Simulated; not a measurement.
**LaB6 (Pm-3m): band structure**

A script is to give a band structure; the system is LaB6 (Pm-3m).

Program: the Python package of the program. Level of theory: DFT PBEsol+D3(BJ) with three-body term, plane waves, PAW. These are calculated values, not measurements.

### Step 1. The structure

It takes space group Pm-3m (No. 221, cubic). The conventional cell has a = 4.157 Å, b = 4.157 Å, c = 4.157 Å, α = 90.00°, β = 90.00°, γ = 90.00°. La (site symmetry m-3m) has 24 B at 3.05 Å as nearest neighbours. B (site symmetry 4mm) has 5 B at 1.64 to 1.78 Å as nearest neighbours.

No structure file is read: the coordinates are typed or built in the script.

### Step 2. The code

Input file lab6_bands.py:

```python
# -*- coding: utf-8 -*-
"""Band structure of LaB6."""

import dft as az
from ase import Atoms
import matplotlib.pyplot as plt
import numpy as np


def main():
    atoms = Atoms(
        ["La", "B", "B", "B", "B", "B", "B"],
        scaled_positions=[
            (0.0, 0.0, 0.0),
            (0.1975, 0.5, 0.5),
            (0.5, 0.1975, 0.5),
            (0.8025, 0.5, 0.5),
            (0.5, 0.8025, 0.5),
            (0.5, 0.5, 0.1975),
            (0.5, 0.5, 0.8025),
        ],
        cell=[
            (4.157, 0.0, 0.0),
            (0.0, 4.157, 0.0),
            (0.0, 0.0, 4.157),
        ],
        pbc=True,
    )
    cell = az.Crystal.from_ase(atoms)

    # the path, as fractions of this cell reciprocal vectors
    path = [
        ("G", (0.0, 0.0, 0.0)),
        ("X", (0.0, 0.5, 0.0)),
        ("M", (0.5, 0.5, 0.0)),
        ("G", (0.0, 0.0, 0.0)),
        ("R", (0.5, 0.5, 0.5)),
    ]
    setup = (
        cell.calculation()
        .occupations(az.OccupationsMethod.COLD, width=0.05)
        .scf(tolerance=1e-06, max_iterations=100)
        .accuracy("medium")
        .pseudopotentials("paw")
        .basis(31 * az.Ry)
        .functional("pbesol", dispersion="d3bjatm")
        .kpoints(spacing=0.52)
        .band_structure([point for _, point in path], intervals=10)
        .potential()
        .stress()
    )
    session = setup.session()
    planned = session.plan(threads=1)
    result = planned.execute()
    r = result.report

    energy = r["free_energy_ev"]
    print("LaB6: {:.6f} eV = {:.6f} Ry = {:.6f} Ha".format(energy, energy / 13.605693, energy / 27.211386))
    print("Fermi level {:.4f} eV, {} k-points, {} symmetry operations".format(r["fermi_energy_ev"], r["n_kpoints"], r["n_symmetry_ops"]))

    v = result.potential()
    line = v.v_es_ev.mean(axis=(0, 1))
    print("planar mean of the electrostatic potential along the third grid axis (eV):")
    print(np.round(line[:: max(len(line) // 12, 1)], 3))

    # pressure is a third of the trace
    print("pressure by term (GPa)")
    for term, tensor in r["stress_terms_gpa"].items():
        print(f"  {term:28s} {np.trace(np.array(tensor)) / 3:12.3f}")
    print(f"  {'total':28s} {np.trace(np.array(r['stress_gpa'])) / 3:12.3f}")

    bands = result.band_structure()
    fermi = bands.fermi_energy_ev
    reciprocal = 2 * np.pi * np.linalg.inv(result.lattice.cell_ang).T
    steps = np.linalg.norm(np.diff(bands.kpoints_frac @ reciprocal, axis=0), axis=1)
    distance = np.concatenate([[0], np.cumsum(steps)])
    fig, ax = plt.subplots(figsize=(5, 4))
    for channel, colour in zip(bands.channels, ("C0", "C3")):
        ax.plot(distance, channel.eigenvalues_ev - fermi, colour, lw=1)
    ax.set_xticks(distance[::10], [label for label, _ in path])
    ax.set(ylim=(-8, 8), ylabel="E - E_F (eV)", xlim=(0, distance[-1]))
    ax.grid(axis="x")
    fig.savefig("bands.png", dpi=100)
    first = bands.channels[0].eigenvalues_ev - fermi
    near = np.argsort(np.abs(first.mean(axis=0)))[:4]
    for band in sorted(near):
        print(f"band {band + 1}: {first[:, band].min():.3f} to {first[:, band].max():.3f} eV")


if __name__ == "__main__":
    main()
```

### Step 3. The run

The run is started by

```console
> python lab6_bands.py
```

Output:

```text
DeckWarning: output.stress: scf.convergence.dr2_threshold = 1e-6 eV is looser than the 7e-10 eV advised for a printed stress (1e-10 eV for each atom of the cell: 7). What an SCF threshold leaves in a stress goes as its square root, and in the free energy as the threshold itself, and one threshold admits the most on a small cell: of the crystals measured, under no hybrid functional and no lock of [...]
LaB6: -7082.452483 eV = -520.550661 Ry = -260.275330 Ha
Fermi level 12.2470 eV, 4 k-points, 48 symmetry operations
planar mean of the electrostatic potential along the third grid axis (eV):
[ 2.9    2.317  2.215  4.482  7.216  7.969  2.947 -2.991 -2.991  2.947
  7.969  7.216  4.482  2.215  2.317]
pressure by term (GPa)
  kinetic                           728.775
  hartree                            87.844
  ewald                           -1008.661
  local_pseudopotential             204.075
  nonlocal_pseudopotential          195.332
  augmentation                        9.864
  nlcc                             -116.930
  hubbard                             0.000
  exx                                 0.000
  electric_field                      0.000
  mag_constraint                      0.000
  xc                               -103.780
  dispersion                         -3.086
  external_charges                    0.000
  augmentation_tail                   0.000
  scf_correction                      0.003
  pulay_correction                    0.220
  total                              -6.346
band 15: -2.024 to 1.578 eV
band 16: -0.157 to 1.697 eV
band 17: -0.031 to 1.913 eV
band 18: 1.233 to 1.935 eV
```

(Warnings from the package without file and line, shortened.)

It took 4.5 s on 1 thread, shared host.

Lines on the test bed's own set-up are left out of the output.

A comment line of the script is reworded here; the code is as run.

### Step 4. Size and end state of the run

The report of the run holds:

| item | value |
| --- | --- |
| SCF cycles in all | 5 |
| k-points solved | 4 |
| plane waves | 1365 |
| bands | 22 |
| valence electrons | 29 |
| free energy (eV) | -7082.45248 |
| Fermi level (eV) | 12.247 |
| pressure (GPa; positive when compressed) | -6.35 |

### Step 5. Band structure

The run's results hold a band table, bands.tsv.

bands.tsv at the labelled points (eV, zero at the Fermi level; the bands nearest the Fermi level):

```
point  band 12  band 13  band 14  band 15  band 16  band 17  band 18  band 19
    Γ    -1.99    -1.99    -1.99    -0.03    -0.03    -0.03     1.23     1.23
    X    -3.64    -3.43    -2.78    -1.59     1.32     1.32     1.39     1.88
    M    -4.66    -3.12    -3.12     0.86     0.86     1.91     1.93     1.93
    Γ    -1.99    -1.99    -1.99    -0.03    -0.03    -0.03     1.23     1.23
    R    -2.59    -2.59    -2.59     1.43     1.70     1.70     1.70     1.73
```

### Step 6. Again, from the shell

The engine's input of that run, saved to a file, gives the whole log.

Input file input.yaml:

```yaml
crystal:
  lattice:
    - [4.157, 0.0, 0.0]
    - [0.0, 4.157, 0.0]
    - [0.0, 0.0, 4.157]
  atoms:
    - { symbol: La, position: [0.0, 0.0, 0.0] }
    - { symbol: B, position: [0.1975, 0.5, 0.5] }
    - { symbol: B, position: [0.5, 0.1975, 0.5] }
    - { symbol: B, position: [0.8025, 0.5, 0.5] }
    - { symbol: B, position: [0.5, 0.8025, 0.5] }
    - { symbol: B, position: [0.5, 0.5, 0.1975] }
    - { symbol: B, position: [0.5, 0.5, 0.8025] }
accuracy: medium
basis:
  ecutwfc: 421.7764868128
kpoints:
  mp_grid: { kspacing: 0.52 }
  band_path:
    path:
      - [0.0, 0.0, 0.0]
      - [0.0, 0.5, 0.0]
      - [0.5, 0.5, 0.0]
      - [0.0, 0.0, 0.0]
      - [0.5, 0.5, 0.5]
    npoints: 10
hamiltonian:
  xc: pbesol
  dispersion: d3bjatm
  pseudopotentials: { kind: paw }
scf:
  max_iter: 100
  convergence: { dr2_threshold: 1.0e-06 }
  occupations: { method: cold, width: 0.05 }
output:
  write_potential: true
  stress: true
```

The run is started by

```console
> dft run input.yaml --threads 1 --pin off --max-ram 3072MiB --backend cpu --events-out ev --progress --plain --runs-dir out
```

Output:

```text
Warning: output.stress: scf.convergence.dr2_threshold = 1e-6 eV is looser than the 7e-10 eV advised for a printed stress (1e-10 eV for each atom of the cell: 7). What an SCF threshold leaves in a stress goes as its square root, and in the free energy as the threshold itself, and one threshold admits the most on a small cell: of the crystals measured, under no hybrid functional and no lock of the moments, on runs that ended without the residual-converged pass, on stresses that held no estimate of that error, the worst erred by over 100 MPa in a component at 1e-7 eV an atom and by under 5 at 1e-10. Set scf.convergence.dr2_threshold to 7e-10 eV or tighter. The threshold is an SCF's pass mark: one that does not reach it within its budget of iterations ends unconverged, or closes short of it on a stop that the run arms, and scf.convergence.dr2_threshold's page says what that costs each kind of run
Warning: RAYON_NUM_THREADS=1 ignored (pool sized by the plan → 1); use --threads N
Engine: dft, aarch64-unknown-linux-gnu
Pseudopotentials: kind: paw
Pseudopotential: La, paw, valence charge 11, recommended cutoff 420 eV (normal), La.paw
Pseudopotential: B, paw, valence charge 3, recommended cutoff 420 eV (normal), B.paw
Functional definition: PBEsol
  exchange = pbesol_x
  correlation = pbesol_c
Crystal: 7 atoms, lattice volume = 71.836 Å³
Basis set: ecut = 421.7764868128 eV, 1365 PW (Γ)
Bands: 22, of which v1, the nominal top of the filled ones, is band 15 counted from 1 (14 counted from 0)
Symmetry: 48 space group operations
Space group: Pm-3m (ITA 221), of the structure as read, at distance tolerance 4.2e-5 Å
k-points: 4 of 27
Non-local potential: La, projectors of the file, l = 0: 3, l = 1: 2, l = 2: 2, l = 3: 3
Non-local potential: B, projectors of the file, l = 0: 2, l = 1: 2, l = 2: 1
PAW form: soft (Blöchl's): semilocal exchange-correlation on the pseudo side does not see the compensation charge
PAW frozen core: La, regenerated for the run's functional, and the local potential with it (the file was generated under x = pbe(κ = 0.804, μ = 0.2195149727645171), c = pbe(β = 0.06672455060314922))
PAW frozen core: B, regenerated for the run's functional, and the local potential with it (the file was generated under x = pbe(κ = 0.804, μ = 0.2195149727645171), c = pbe(β = 0.06672455060314922))
PAW one-centre angular grid: La, 590 points (default); XC on 64 Gauss nodes
PAW one-centre angular grid: B, 110 points (default); XC on 64 Gauss nodes
Initial density: superposition of atomic densities (neutral atoms: chi_scale 0, normalization atom), corrected by the library's trained network
Initial wavefunctions: pseudopotential atomic-orbital guess
Functional: x = pbesol(κ = 0.804, μ = 0.12345679012345678), c = pbesol(β = 0.046)
SCF iter   1: F=—  HF=-7082.460094 eV  |F-HF|=—  |Δ(HF+E_count)|=         —  Δρ=4.92e-3  dr2=3.00e-2  ethr=1.77e-3  ⟨swp⟩=4.8  Hψ=398  notcnv=0
preconditioner: auto → Kerker (q_TF=auto, 2.345 Å⁻¹)  [metal: Δε(μ)=0.102 eV  Ē_g=10.383 eV  σ=0.050 eV  W_gap=0.43  n_scr=18 (ndim 8)  ℏωp=22.8 eV  f_vac=0.000  D(μ)=15.58/eV (n_scr^D=304)]
SCF iter   2: F=—  HF=-7082.453697 eV  |F-HF|=—  |Δ(HF+E_count)|=   6.40e-3  S|Δr|=    0.00e0  Δρ=2.12e-3  dr2=5.49e-3  ethr=1.03e-4  ⟨swp⟩=2.8  Hψ=145  notcnv=0  defer=6
SCF iter   3: F=—  HF=-7082.452520 eV  |F-HF|=—  |Δ(HF+E_count)|=   1.18e-3  S|Δr|=    0.00e0  Δρ=5.29e-4  dr2=2.49e-4  ethr=1.89e-5  ⟨swp⟩=2.0  Hψ=120  notcnv=0  defer=6
SCF iter   4: F=—  HF=-7082.452482 eV  |F-HF|=—  |Δ(HF+E_count)|=   3.87e-5  S|Δr|=    0.00e0  Δρ=8.46e-5  dr2=2.48e-6  ethr=8.58e-7  ⟨swp⟩=2.0  Hψ=141  notcnv=0  defer=6
SCF iter   5: F=-7082.452483 eV  HF=-7082.452483 eV  |F-HF|=3.57e-8  |Δ(HF+E_count)|=   1.35e-6  S|Δr|=    0.00e0  Δρ=1.56e-5  dr2=9.57e-8  ethr=3.45e-9  ⟨swp⟩=13.8  Hψ=749  notcnv=0
SCF 1 converged in 5 iterations: F = -7082.452483 eV  dr2 = 9.57e-8
NSCF: frozen V_eff on 41 k-points
SCF converged after 5 iterations
Stability not checked: this state was not tested for a lower state beside it, because cold or Methfessel-Paxton smearing, or corrected tetrahedra, fill the levels in a way that the test cannot read (fill_not_monotonic; see scf.lower_state_search)
Free energy (F): -7082.452483 eV
Harris-Foulkes:  -7082.452483 eV  (|F-HF|=3.57e-8)
Internal energy: -7082.444421 eV  (E = F + TS)
E sigma→0 (E₀):  -7082.449796 eV
Entropy (-TS):   -0.008062 eV (-1.152 meV/atom)
Fermi energy:    12.247001 eV
--- Per-component energies (eV) ---
  E_band       = 47.423734
  E_kinetic    = 490.133237
  E_local      = -385.628586  (includes V_loc(G=0)·N_el)
  E_nonlocal   = 169.539021
  E_hartree    = 118.158183
  E_xc         = -332.277803
  E_vxc        = -378.479055  (∫ρ·V_xc dr)
  E_paw        = -5784.408223  (= ΣΔE_a)
  E_vpaw       = -84.459309  (= ΣTr[D̂ρ^β])
  E_aug_tail   = -0.000018  (compensation charges beyond the density's cutoff)
  E_ewald      = -1356.738879
  E_disp       = -1.479127  (pairwise vdW)
  E_core_change = 0.257775  (= ΣΔE_core)
  E_smearing   = -0.008062  (= −TS)
  E_closure    = 0.000000  (closes the sum)
  Σ components = -7082.452483   (vs F -7082.452483, Δ=0.00e0)
--- Stress (GPa, compression-positive) ---
       -6.345779       0.000000       0.000000
        0.000000      -6.345779       0.000000
        0.000000       0.000000      -6.345779
  P = ⅓ Tr σ = -6.3458 GPa (-63.458 kbar)
--- Band table (eV) ---
  k-point 0: bands = ["-20.8532", "-4.6168", "-4.6168", "-4.6168", "-3.3553", "4.1431", "4.5893", "4.5893", "4.5893", "5.0051", "5.0051", "10.2522", "10.2522", "10.2522", "12.2155", "12.2155", "12.2155", "13.4804", "13.4804", "14.0497", "14.2255", "14.2255"]
  k-point 1: bands = ["-20.8343", "-5.2674", "-4.5531", "-4.5531", "-2.5999", "1.8826", "4.5252", "4.5252", "5.0582", "5.3650", "8.0367", "8.8559", "8.8559", "9.9491", "10.5450", "13.5640", "13.5640", "13.6928", "14.1863", "14.2694", "14.2975", "14.2975"]
  k-point 2: bands = ["-20.8159", "-5.1024", "-4.9553", "-4.4982", "-2.6311", "2.3681", "2.9099", "4.9268", "4.9773", "6.8968", "7.9853", "8.0829", "8.4073", "8.8031", "12.2463", "12.3329", "14.0857", "14.1200", "14.1929", "14.2129", "14.2847", "14.3905"]
  k-point 3: bands = ["-20.7981", "-4.9586", "-4.8524", "-4.8524", "-2.5901", "2.5040", "2.5040", "2.7755", "6.6904", "7.4752", "7.4752", "8.6651", "8.7830", "8.7830", "13.5948", "13.6483", "13.6483", "13.9970", "14.0871", "14.0871", "14.1668", "15.1426"]
```

Run time: 3 s. Hardware: 1 thread of an Arm CPU, shared host; peak memory 0.29 GiB.

Script and command line differ by 0.000 meV in the energy.

### Step 7. Outcome

| quantity | value |
| --- | --- |
| free energy | -7082.4525 eV (-1011.7789 eV/atom) |
| pressure | -6.35 GPa |
| bands on the path | cross the Fermi level |

What this shows: The path shows bands through the Fermi level: a metal at this level of theory. The pressure of -6.3 GPa means that the cell would shrink if relaxed at this level. The computed bands are complete only to about 2.0 eV above the Fermi level. For a metal this mesh is coarse. Only differences from the Fermi energy are physical; the zero of the scale is a convention. Pressure is positive in compression. At these settings the cell as given stands under about -6 GPa, so it isn't at this functional's equilibrium volume. Gaps and levels are Kohn-Sham values on a finite set of k-points, without spin-orbit coupling.
